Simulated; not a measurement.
# Rb: a two-dimensional strain map, part 2 of 2

The task, for Rb: strain the cell in the xy plane and along z independently.

DFT r2SCAN, scalar-relativistic, plane waves, PAW. Earlier steps stand in the parts before.

**9. p = 0.000, q = 0.080**

input.yaml reads:

```yaml
crystal:
  lattice:
    - [-2.806, 2.806, 3.03048]
    - [2.806, -2.806, 3.03048]
    - [2.806, 2.806, -3.03048]
  atoms:
    - { symbol: Rb, position: [0.0, 0.0, 0.0] }
basis:
  ecutwfc: 500
kpoints:
  mp_grid: { grid: [12, 12, 12] }
hamiltonian:
  xc: r2scan
scf:
  occupations: { method: gaussian, width: 0.15 }
output:
  forces: true
  stress: true
  eigenvalues: true
```

Started as:

```
$ dft run input.yaml --threads 1 --pin off --max-ram 1228MiB --backend cpu --events-out ev --progress --plain --runs-dir out
```

What it wrote:

```text
Warning: RAYON_NUM_THREADS=1 ignored (pool sized by the plan → 1); use --threads N
Engine: dft, x86_64-unknown-linux-gnu
Pseudopotentials: kind: paw
Pseudopotential: Rb, paw, valence charge 9, recommended cutoff 500 eV (meta_gga), Rb.paw
Functional definition: r2SCAN
  parameter k0 = 0.174
  parameter k1 = 0.065
  parameter a1 = 4.9479
  exchange = r2scan_x(k0 = k0, k1 = k1, a1 = a1)
  correlation = r2scan_c
Crystal: 1 atoms, lattice volume = 95.444 Å³
Basis set: ecut = 500 eV, 2371 PW (Γ), exchange–correlation on 160×160×160 points (64 copies of the dense FFT grid, shifted against one another)
Bands: 9, of which v1, the nominal top of the filled ones, is band 5 counted from 1 (4 counted from 0)
Symmetry: 16 space group operations
Space group: I4/mmm (ITA 139), of the structure as read, at distance tolerance 4.6e-5 Å
k-points: 163 of 1728
Non-local potential: Rb, projectors of the file, l = 0: 3, l = 1: 2, l = 2: 2
PAW form: soft (Blöchl's): semilocal exchange-correlation on the pseudo side does not see the compensation charge
PAW frozen core: Rb, regenerated for the run's functional (the file was generated under x = pbe(κ = 0.804, μ = 0.2195149727645171), c = pbe(β = 0.06672455060314922))
PAW one-centre angular grid: Rb, 302 points (default); XC on 160 Gauss nodes
Initial density: superposition of atomic densities (neutral atoms: chi_scale 0, normalization atom), corrected by the library's trained network
Initial wavefunctions: pseudopotential atomic-orbital guess
Functional: x = r2scan, c = r2scan; τ floored in thin density (d = 2e-4 eV/Å³)
SCF iter   1: F=—  HF=-3277.995664 eV  |F-HF|=—  |Δ(HF+E_count)|=         —  Δρ=2.28e-3  dr2=1.72e-3  dr2_τ=5.79e-4  ethr=1.77e-3  ⟨swp⟩=7.2  Hψ=12537  notcnv=0
preconditioner: auto → Kerker (q_TF=auto, 1.841 Å⁻¹)  [metal: Δε(μ)=0.048 eV  Ē_g=3.809 eV  σ=0.150 eV  W_gap=0.18  n_scr=12 (ndim 8)  ℏωp=3.8 eV  f_vac=0.000  D(μ)=0.91/eV (n_scr^D=0)]
SCF iter   2: F=—  HF=-3277.999216 eV  |F-HF|=—  |Δ(HF+E_count)|=   3.55e-3  Δρ=1.43e-3  dr2=6.64e-4  dr2_τ=7.64e-5  ethr=1.91e-5  ⟨swp⟩=2.0  Hψ=4209  notcnv=0  defer=29
SCF iter   3: F=—  HF=-3278.000978 eV  |F-HF|=—  |Δ(HF+E_count)|=   1.76e-3  Δρ=2.11e-4  dr2=4.07e-5  dr2_τ=1.29e-5  ethr=7.38e-6  ⟨swp⟩=2.0  Hψ=2300  notcnv=0  defer=29
SCF iter   4: F=—  HF=-3278.000957 eV  |F-HF|=—  |Δ(HF+E_count)|=   2.16e-5  Δρ=6.16e-5  dr2=7.32e-6  dr2_τ=9.98e-7  ethr=4.53e-7  ⟨swp⟩=2.3  Hψ=2078  notcnv=0  defer=29
SCF iter   5: F=—  HF=-3278.000970 eV  |F-HF|=—  |Δ(HF+E_count)|=   1.33e-5  Δρ=4.49e-5  dr2=2.34e-6  dr2_τ=3.23e-7  ethr=8.14e-8  ⟨swp⟩=2.5  Hψ=2019  notcnv=0  defer=29
SCF iter   6: F=—  HF=-3278.000969 eV  |F-HF|=—  |Δ(HF+E_count)|=   1.20e-6  Δρ=2.76e-5  dr2=6.02e-7  dr2_τ=1.30e-7  ethr=2.60e-8  ⟨swp⟩=2.4  Hψ=1947  notcnv=0  defer=29
SCF iter   7: F=-3278.000968 eV  HF=-3278.000968 eV  |F-HF|=4.12e-9  |Δ(HF+E_count)|=   5.11e-7  Δρ=1.87e-6  dr2=1.80e-9  dr2_τ=2.94e-9  ethr=1.11e-9  ⟨swp⟩=5.0  Hψ=8279  notcnv=0
SCF 1 converged in 7 iterations: F = -3278.000968 eV  dr2 = 1.80e-9
SCF converged after 7 iterations
Free energy (F): -3278.000968 eV
Harris-Foulkes:  -3278.000968 eV  (|F-HF|=4.12e-9)
Internal energy: -3277.990714 eV  (E = F + TS)
E sigma→0 (E₀):  -3277.995841 eV
Entropy (-TS):   -0.010255 eV (-10.255 meV/atom)
Fermi energy:    1.806926 eV
--- Per-component energies (eV) ---
  E_band       = -126.673323
  E_kinetic    = 191.247922
  E_local      = -717.902685  (includes V_loc(G=0)·N_el)
  E_nonlocal   = 172.476391
  E_hartree    = 202.718339
  E_xc         = -122.991059
  E_vxc        = -148.711463  (∫ρ·V_xc dr)
  E_paw        = -2634.815739  (= ΣΔE_a)
  E_vpaw       = -37.514319  (= ΣTr[D̂ρ^β])
  E_aug_tail   = -0.000000  (compensation charges beyond the density's cutoff)
  E_vtau       = 8.293608  (kinetic-family band-sum trace: ∫τ·v_τ [+ j·A + Jᵃ·Aᵃ] dr)
  E_ewald      = -368.576954
  E_core_change = -0.146927  (= ΣΔE_core)
  E_smearing   = -0.010255  (= −TS)
  E_closure    = -0.000000  (closes the sum)
  Σ components = -3278.000968   (vs F -3278.000968, Δ=0.00e0)
--- Forces (eV/Å), atoms counted from 1 ---
  atom   1  Rb     0.00000000     0.00000000     0.00000000
  max |Σ_I F_I| component: 2.62e-32 eV/Å
--- Stress (GPa, compression-positive) ---
       -0.005389      -0.000000      -0.000000
       -0.000000      -0.005389      -0.000000
       -0.000000       0.000000      -0.030253
  P = ⅓ Tr σ = -0.0137 GPa (-0.137 kbar)
--- Band table (eV; the first three rows and the last of 163) ---
  k-point 0: bands = ["-28.3314", "-11.8100", "-11.8100", "-11.8099", "-0.2282", "5.7587", "5.7587", "6.1519", "6.5423"]
  k-point 1: bands = ["-28.3311", "-11.8156", "-11.8119", "-11.8103", "-0.1402", "5.5980", "5.8289", "5.9670", "6.5155"]
  k-point 2: bands = ["-28.3304", "-11.8309", "-11.8175", "-11.8110", "0.1187", "5.2549", "5.3557", "6.0370", "6.4760"]
  k-point 162: bands = ["-28.3251", "-11.8764", "-11.8637", "-11.8637", "3.0280", "3.2810", "4.6743", "5.4723", "5.4723"]
```

Wall time 12 s (1 thread of an x86-64 CPU, shared host); peak memory 0.83 GiB.

**10. At p = 0.080, q = -0.080**

input.yaml, as its differences from that of step 9:

```diff
@@ -2,5 +2,5 @@
   lattice:
-    - [-2.806, 2.806, 3.03048]
-    - [2.806, -2.806, 3.03048]
-    - [2.806, 2.806, -3.03048]
+    - [-3.03048, 3.03048, 2.58152]
+    - [3.03048, -3.03048, 2.58152]
+    - [3.03048, 3.03048, -2.58152]
   atoms:
```

Started as:

```
$ dft run input.yaml --threads 1 --pin off --max-ram 1228MiB --backend cpu --events-out ev --progress --plain --runs-dir out
```

What it wrote:

```text
Warning: RAYON_NUM_THREADS=1 ignored (pool sized by the plan → 1); use --threads N
[... 9 set-up lines as earlier in the session ...]
Crystal: 1 atoms, lattice volume = 94.833 Å³
Basis set: ecut = 500 eV, 2417 PW (Γ), exchange–correlation on 160×160×160 points (64 copies of the dense FFT grid, shifted against one another)
Bands: 9, of which v1, the nominal top of the filled ones, is band 5 counted from 1 (4 counted from 0)
[... 2 set-up lines as earlier in the session ...]
k-points: 163 of 1728
[... 7 set-up lines as earlier in the session ...]
SCF iter   1: F=—  HF=-3277.990890 eV  |F-HF|=—  |Δ(HF+E_count)|=         —  Δρ=2.30e-3  dr2=1.66e-3  dr2_τ=5.92e-4  ethr=1.77e-3  ⟨swp⟩=7.4  Hψ=12589  notcnv=0
preconditioner: auto → Kerker (q_TF=auto, 1.843 Å⁻¹)  [metal: Δε(μ)=0.020 eV  Ē_g=3.799 eV  σ=0.150 eV  W_gap=0.08  n_scr=12 (ndim 8)  ℏωp=3.8 eV  f_vac=0.000  D(μ)=0.86/eV (n_scr^D=0)]
SCF iter   2: F=—  HF=-3277.994388 eV  |F-HF|=—  |Δ(HF+E_count)|=   3.50e-3  Δρ=1.44e-3  dr2=6.42e-4  dr2_τ=7.71e-5  ethr=1.84e-5  ⟨swp⟩=2.0  Hψ=4209  notcnv=0  defer=29
SCF iter   3: F=—  HF=-3277.996109 eV  |F-HF|=—  |Δ(HF+E_count)|=   1.72e-3  Δρ=2.00e-4  dr2=3.39e-5  dr2_τ=1.08e-5  ethr=7.14e-6  ⟨swp⟩=2.0  Hψ=2193  notcnv=0  defer=29
SCF iter   4: F=—  HF=-3277.996095 eV  |F-HF|=—  |Δ(HF+E_count)|=   1.36e-5  Δρ=5.47e-5  dr2=4.99e-6  dr2_τ=1.10e-6  ethr=3.77e-7  ⟨swp⟩=2.0  Hψ=2035  notcnv=0  defer=29
SCF iter   5: F=—  HF=-3277.996104 eV  |F-HF|=—  |Δ(HF+E_count)|=   9.43e-6  Δρ=3.78e-5  dr2=2.38e-6  dr2_τ=8.93e-8  ethr=5.54e-8  ⟨swp⟩=2.6  Hψ=2036  notcnv=0  defer=29
SCF iter   6: F=—  HF=-3277.996105 eV  |F-HF|=—  |Δ(HF+E_count)|=   9.55e-7  Δρ=2.96e-5  dr2=8.80e-7  dr2_τ=9.79e-8  ethr=2.65e-8  ⟨swp⟩=2.5  Hψ=2036  notcnv=0  defer=29
SCF iter   7: F=-3277.996105 eV  HF=-3277.996105 eV  |F-HF|=1.14e-8  |Δ(HF+E_count)|=   5.36e-7  Δρ=4.24e-6  dr2=3.74e-8  dr2_τ=8.08e-10  ethr=1.11e-9  ⟨swp⟩=5.1  Hψ=8351  notcnv=0
SCF 1 converged in 7 iterations: F = -3277.996105 eV  dr2 = 3.74e-8
SCF converged after 7 iterations
Free energy (F): -3277.996105 eV
Harris-Foulkes:  -3277.996105 eV  (|F-HF|=1.14e-8)
Internal energy: -3277.986426 eV  (E = F + TS)
E sigma→0 (E₀):  -3277.991265 eV
Entropy (-TS):   -0.009679 eV (-9.679 meV/atom)
Fermi energy:    1.831831 eV
--- Per-component energies (eV) ---
  E_band       = -126.455382
  E_kinetic    = 191.260802
  E_local      = -717.190702  (includes V_loc(G=0)·N_el)
  E_nonlocal   = 172.488731
  E_hartree    = 202.464613
  E_xc         = -122.999031
  E_vxc        = -148.721527  (∫ρ·V_xc dr)
  E_paw        = -2634.817691  (= ΣΔE_a)
  E_vpaw       = -37.516300  (= ΣTr[D̂ρ^β])
  E_aug_tail   = -0.000000  (compensation charges beyond the density's cutoff)
  E_vtau       = 8.291525  (kinetic-family band-sum trace: ∫τ·v_τ [+ j·A + Jᵃ·Aᵃ] dr)
  E_ewald      = -369.046220
  E_core_change = -0.146927  (= ΣΔE_core)
  E_smearing   = -0.009679  (= −TS)
  E_closure    = 0.000000  (closes the sum)
  Σ components = -3277.996105   (vs F -3277.996105, Δ=0.00e0)
--- Forces (eV/Å), atoms counted from 1 ---
  atom   1  Rb     0.00000000     0.00000000    -0.00000000
  max |Σ_I F_I| component: 9.24e-33 eV/Å
--- Stress (GPa, compression-positive) ---
       -0.062962       0.000000       0.000000
        0.000000      -0.062962      -0.000000
        0.000000       0.000000       0.169930
  P = ⅓ Tr σ = 0.0147 GPa (0.147 kbar)
--- Band table (eV; the first three rows and the last of 163) ---
  k-point 0: bands = ["-28.3067", "-11.7845", "-11.7845", "-11.7842", "-0.2114", "5.3494", "6.2411", "6.2998", "6.2998"]
  k-point 1: bands = ["-28.3065", "-11.7902", "-11.7855", "-11.7842", "-0.1359", "5.2421", "6.0849", "6.2135", "6.3748"]
  k-point 2: bands = ["-28.3059", "-11.8058", "-11.7891", "-11.7833", "0.0865", "4.8137", "5.9991", "6.0083", "6.5978"]
  k-point 162: bands = ["-28.3005", "-11.8497", "-11.8497", "-11.8252", "2.9530", "3.3739", "4.6905", "4.6905", "6.4775"]
```

It took 11 s on 1 thread of an x86-64 CPU, shared host; peak memory 0.83 GiB.

**11. Point p = 0.080, q = 0.000**

input.yaml, as its differences from that of step 10:

```diff
@@ -2,5 +2,5 @@
   lattice:
-    - [-3.03048, 3.03048, 2.58152]
-    - [3.03048, -3.03048, 2.58152]
-    - [3.03048, 3.03048, -2.58152]
+    - [-3.03048, 3.03048, 2.806]
+    - [3.03048, -3.03048, 2.806]
+    - [3.03048, 3.03048, -2.806]
   atoms:
```

Started as:

```
$ dft run input.yaml --threads 1 --pin off --max-ram 1228MiB --backend cpu --events-out ev --progress --plain --runs-dir out
```

What it wrote:

```text
Warning: RAYON_NUM_THREADS=1 ignored (pool sized by the plan → 1); use --threads N
[... 9 set-up lines as earlier in the session ...]
Crystal: 1 atoms, lattice volume = 103.079 Å³
Basis set: ecut = 500 eV, 2595 PW (Γ), exchange–correlation on 160×160×160 points (64 copies of the dense FFT grid, shifted against one another)
Bands: 9, of which v1, the nominal top of the filled ones, is band 5 counted from 1 (4 counted from 0)
[... 1 set-up line as earlier in the session ...]
Space group: I4/mmm (ITA 139), of the structure as read, at distance tolerance 4.7e-5 Å
k-points: 163 of 1728
[... 7 set-up lines as earlier in the session ...]
SCF iter   1: F=—  HF=-3277.989675 eV  |F-HF|=—  |Δ(HF+E_count)|=         —  Δρ=2.21e-3  dr2=1.81e-3  dr2_τ=5.63e-4  ethr=1.77e-3  ⟨swp⟩=7.6  Hψ=12614  notcnv=0
preconditioner: auto → Kerker (q_TF=auto, 1.817 Å⁻¹)  [metal: Δε(μ)=0.007 eV  Ē_g=3.685 eV  σ=0.150 eV  W_gap=0.03  n_scr=12 (ndim 8)  ℏωp=3.7 eV  f_vac=0.000  D(μ)=0.90/eV (n_scr^D=0)]
SCF iter   2: F=—  HF=-3277.993779 eV  |F-HF|=—  |Δ(HF+E_count)|=   4.10e-3  Δρ=1.38e-3  dr2=7.00e-4  dr2_τ=7.98e-5  ethr=2.02e-5  ⟨swp⟩=2.0  Hψ=4212  notcnv=0  defer=26
SCF iter   3: F=—  HF=-3277.995670 eV  |F-HF|=—  |Δ(HF+E_count)|=   1.89e-3  Δρ=2.05e-4  dr2=4.52e-5  dr2_τ=1.17e-5  ethr=7.78e-6  ⟨swp⟩=2.0  Hψ=2553  notcnv=0  defer=26
SCF iter   4: F=—  HF=-3277.995648 eV  |F-HF|=—  |Δ(HF+E_count)|=   2.27e-5  Δρ=6.81e-5  dr2=9.73e-6  dr2_τ=7.56e-7  ethr=5.02e-7  ⟨swp⟩=2.2  Hψ=2067  notcnv=0  defer=26
SCF iter   5: F=—  HF=-3277.995665 eV  |F-HF|=—  |Δ(HF+E_count)|=   1.72e-5  Δρ=4.79e-5  dr2=2.33e-6  dr2_τ=6.17e-7  ethr=1.08e-7  ⟨swp⟩=2.2  Hψ=2051  notcnv=0  defer=26
SCF iter   6: F=—  HF=-3277.995661 eV  |F-HF|=—  |Δ(HF+E_count)|=   3.64e-6  Δρ=2.22e-5  dr2=5.37e-7  dr2_τ=1.35e-7  ethr=2.59e-8  ⟨swp⟩=2.1  Hψ=1763  notcnv=0  defer=26
SCF iter   7: F=-3277.995661 eV  HF=-3277.995661 eV  |F-HF|=3.72e-9  |Δ(HF+E_count)|=   5.60e-7  Δρ=2.98e-6  dr2=3.33e-9  dr2_τ=1.73e-9  ethr=1.11e-9  ⟨swp⟩=5.2  Hψ=8516  notcnv=0
SCF 1 converged in 7 iterations: F = -3277.995661 eV  dr2 = 3.33e-9
SCF converged after 7 iterations
Free energy (F): -3277.995661 eV
Harris-Foulkes:  -3277.995661 eV  (|F-HF|=3.72e-9)
Internal energy: -3277.985577 eV  (E = F + TS)
E sigma→0 (E₀):  -3277.990619 eV
Entropy (-TS):   -0.010084 eV (-10.084 meV/atom)
Fermi energy:    1.510465 eV
--- Per-component energies (eV) ---
  E_band       = -129.677307
  E_kinetic    = 191.096023
  E_local      = -733.477913  (includes V_loc(G=0)·N_el)
  E_nonlocal   = 172.408758
  E_hartree    = 209.039847
  E_xc         = -122.890357
  E_vxc        = -148.599722  (∫ρ·V_xc dr)
  E_paw        = -2634.804579  (= ΣΔE_a)
  E_vpaw       = -37.502579  (= ΣTr[D̂ρ^β])
  E_aug_tail   = -0.000000  (compensation charges beyond the density's cutoff)
  E_vtau       = 8.319109  (kinetic-family band-sum trace: ∫τ·v_τ [+ j·A + Jᵃ·Aᵃ] dr)
  E_ewald      = -359.210428
  E_core_change = -0.146927  (= ΣΔE_core)
  E_smearing   = -0.010084  (= −TS)
  E_closure    = 0.000000  (closes the sum)
  Σ components = -3277.995661   (vs F -3277.995661, Δ=0.00e0)
--- Forces (eV/Å), atoms counted from 1 ---
  atom   1  Rb    -0.00000000    -0.00000000     0.00000000
  max |Σ_I F_I| component: 1.23e-32 eV/Å
--- Stress (GPa, compression-positive) ---
       -0.202126       0.000000      -0.000000
        0.000000      -0.202126       0.000000
        0.000000      -0.000000      -0.152634
  P = ⅓ Tr σ = -0.1856 GPa (-1.856 kbar)
--- Band table (eV; the first three rows and the last of 163) ---
  k-point 0: bands = ["-28.6762", "-12.1593", "-12.1593", "-12.1593", "-0.4263", "5.2403", "5.6544", "5.6544", "6.1262"]
  k-point 1: bands = ["-28.6760", "-12.1636", "-12.1606", "-12.1591", "-0.3518", "5.1121", "5.5502", "5.7239", "5.9521"]
  k-point 2: bands = ["-28.6756", "-12.1754", "-12.1639", "-12.1587", "-0.1320", "4.6341", "5.3112", "5.8717", "5.9309"]
  k-point 162: bands = ["-28.6718", "-12.2072", "-12.2072", "-12.1979", "2.8043", "3.0131", "4.4488", "4.4488", "5.2473"]
```

Wall time 12 s (1 thread of an x86-64 CPU, shared host); peak memory 0.84 GiB.

**12. All points together**

Energy above the undisturbed cell in meV/atom; points alike by symmetry are filled in, and a dash was not computed:

```csv
p \ q,-0.080,-0.040,0.000,0.040,0.080
-0.080,92.6,–,47.3,–,19.7
-0.040,–,–,–,–,–
0.000,17.4,–,0.0,–,-3.6
0.040,–,–,–,–,–
0.080,1.3,–,1.7,–,–
```

Pressure in GPa:

```csv
p \ q,-0.080,-0.040,0.000,0.040,0.080
-0.080,1.5,–,1.0,–,0.6
-0.040,–,–,–,–,–
0.000,0.5,–,0.2,–,0.0
0.040,–,–,–,–,–
0.080,0.0,–,-0.2,–,–
```

**13. What came out**

What follows sums up all 2 parts.

| quantity | value |
| --- | --- |
| highest point | 92.6 meV/atom at (p, q) = (-0.080, -0.080) |
| lowest point away from the origin | -3.6 meV/atom at (0.000, 0.080) |

What this shows: Of the points run, the lowest is (0.000, 0.080), 3.6 meV/atom below the undisturbed cell, which was taken as given and not relaxed at this level.
